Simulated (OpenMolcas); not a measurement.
**Au⁵⁺ among point charges: CASSCF and CASPT2 levels and susceptibility**

Aim: the splitting of the states of Au⁵⁺ in the field of 4 point charges, its lowest levels with spin-orbit coupling and its magnetic susceptibility.

Program: OpenMolcas 26.06. Level of theory: state-averaged CASSCF and CASPT2, spin-orbit coupling by RASSI with atomic mean-field integrals. These are calculated values, not measurements, unless marked.

## (1) The system

* Species: Au⁵⁺ (gold, Z = 79, 74 electrons)
* Basis: ANO-RCC-VDZP [7s6p4d2f], 59 functions
* Scalar Hamiltonian: DKH2, point nucleus
* Inactive shells: 1s 2s 2p 3s 3p 3d 4s 4p 4d 4f 5s 5p
* Active space: 6 electrons in 5 orbitals (5d)
* Some configurations of this space: 5d⁶
* Orbitals: optimised for each spin and parity, averaged over all roots

The outer shells:

5d6
```
5d [↑↓][↑ ][↑ ][↑ ][↑ ]
```

The ion sits among 4 point charges of -2 e arranged as a square (D4h), 1.8 Å from the ion.

Each step is its own input file, run in one work folder so that later steps find the files of earlier ones. Labels, J, g values, rates, χT and fits are worked out afterwards by a script from the matrices that RASSI stores. The input lists half of the charges; inversion (Group=XYZ) makes the rest.

## (2) GATEWAY and SEWARD: basis and integrals

a.inp reads:

```
&GATEWAY
Coord
1

Au 0.0 0.0 0.0
Basis=ANO-RCC-VDZP
Group=XYZ
NoMove
AngMom=0.0 0.0 0.0
AMFI
XField
2 Angstrom 0
1.800000 0.000000 0.000000 -2.000000
0.000000 1.800000 0.000000 -2.000000
&SEWARD
```

Run with:

```bash
$ OMP_NUM_THREADS=1 MOLCAS_MEM=1689 MOLCAS_PROJECT=a pymolcas a.inp > a.log
```

Log:

```text
Basis set label: AU.ANO-RCC...7S6P4D2F.

      Electronic valence basis set:
      ------------------
      Associated Effective Charge  79.000000 au
      Associated Actual Charge     79.000000 au
      Nuclear Model: Point charge

      Shell  nPrim  nBasis  Cartesian Spherical Contaminant
         s      24       7        X
         p      21       6        X
         d      15       4                 X
         f      11       2                 X
                  Relativistic Douglas-Kroll-Hess integrals:
                    - DKH order of Hamiltonian: 2
                    - DKH order of Properties : 0
                  Atomic mean-field integrals
```

## (3) Reference wave functions, quintets of even parity, 5 roots

a.inp reads:

```
&RASSCF
FileOrb=start.orb
Symmetry=1
Spin=5
nActEl=6 0 0
Inactive=15 19
Ras2=5 0
CIRoot=5 5 1
SDav=5
CIMx=300
Iter=120 100
PrWF=0.3
OrbListing=Nothing
MaxOrb=0
>>> COPY $Project.JobIph JOB001
```

start.orb holds the contracted functions of the basis, ordered by shell, or the orbitals of the step before.

Log, cut to the lines that bear on the results:

```text
[...]
      Number of active orbitals                  5
[...]
      Spin quantum number                      2.0
[...]
      Active orbitals                            5   0
[...]
      Number of CSFs                             5
      Number of root(s) required                 5
[...]
      Convergence after  8 iterations
[...]
      Natural orbitals and occupation numbers for root  1
      sym 1:   1.000000   1.000000   2.000000   1.000000   1.000000
      Natural orbitals and occupation numbers for root  2
      sym 1:   1.000000   1.000000   2.000000   1.000000   1.000000
      Natural orbitals and occupation numbers for root  3
      sym 1:   2.000000   1.000000   1.000000   1.000000   1.000000
::    RASSCF root number  1 Total energy: -18999.50979188
::    RASSCF root number  2 Total energy: -18999.48588753
::    RASSCF root number  3 Total energy: -18999.48588753
::    RASSCF root number  4 Total energy: -18999.41574718
::    RASSCF root number  5 Total energy: -18999.36742247
```

## (4) Reference wave functions, triplets of even parity, 45 roots

a.inp reads:

```
&RASSCF
FileOrb=start.orb
Symmetry=1
Spin=3
nActEl=6 0 0
Inactive=15 19
Ras2=5 0
CIRoot=45 45 1
SDav=45
CIMx=300
Iter=120 100
PrWF=0.3
OrbListing=Nothing
MaxOrb=0
>>> COPY $Project.JobIph JOB002
```

Run with:

```bash
$ OMP_NUM_THREADS=1 MOLCAS_MEM=1689 MOLCAS_PROJECT=a pymolcas a.inp > a.log
```

Log, cut to the lines that bear on the results:

```text
[...]
      Number of active orbitals                  5
[...]
      Spin quantum number                      1.0
[...]
      Active orbitals                            5   0
[...]
      Number of CSFs                            45
      Number of root(s) required                45
[...]
      Convergence after  7 iterations
[...]
      Natural orbitals and occupation numbers for root  1
      sym 1:   1.027303   1.006409   1.947415   1.947415   0.071458
      Natural orbitals and occupation numbers for root  2
      sym 1:   1.872278   1.096144   1.099954   1.847612   0.084012
      Natural orbitals and occupation numbers for root  3
      sym 1:   1.872278   1.096144   1.847612   1.099954   0.084012
::    RASSCF root number  1 Total energy: -18999.46153729
::    RASSCF root number  2 Total energy: -18999.45782703
::    RASSCF root number  3 Total energy: -18999.45782703
[...]
::    RASSCF root number 27 Total energy: -18999.30497729
::    RASSCF root number 28 Total energy: -18999.29581116
::    RASSCF root number 29 Total energy: -18999.28442474
::    RASSCF root number 30 Total energy: -18999.28419194
```

## (5) Reference wave functions, singlets of even parity, 50 roots

a.inp reads:

```
&RASSCF
FileOrb=start.orb
Symmetry=1
Spin=1
nActEl=6 0 0
Inactive=15 19
Ras2=5 0
CIRoot=50 50 1
SDav=50
CIMx=300
Iter=120 100
PrWF=0.3
OrbListing=Nothing
MaxOrb=0
>>> COPY $Project.JobIph JOB003
```

Log, cut to the lines that bear on the results:

```text
[...]
      Number of active orbitals                  5
[...]
      Spin quantum number                      0.0
[...]
      Active orbitals                            5   0
[...]
      Number of CSFs                            50
      Number of root(s) required                50
[...]
      Convergence after  7 iterations
[...]
      Natural orbitals and occupation numbers for root  1
      sym 1:   1.205215   1.764243   1.210590   1.764243   0.055709
      Natural orbitals and occupation numbers for root  2
      sym 1:   0.513951   1.751358   1.739458   1.739458   0.255776
      Natural orbitals and occupation numbers for root  3
      sym 1:   1.024736   1.946157   1.009891   1.876150   0.143067
::    RASSCF root number  1 Total energy: -18999.40198712
::    RASSCF root number  2 Total energy: -18999.39821347
::    RASSCF root number  3 Total energy: -18999.39570644
[...]
::    RASSCF root number 27 Total energy: -18999.27038791
::    RASSCF root number 28 Total energy: -18999.26342488
::    RASSCF root number 29 Total energy: -18999.26342488
::    RASSCF root number 30 Total energy: -18999.23400162
```

(Part 1 of 2 ends here.)

Cost: of two timed runs behind this, the shorter needed 8 s of wall time and the longer 30 s, on one thread (processor not recorded).
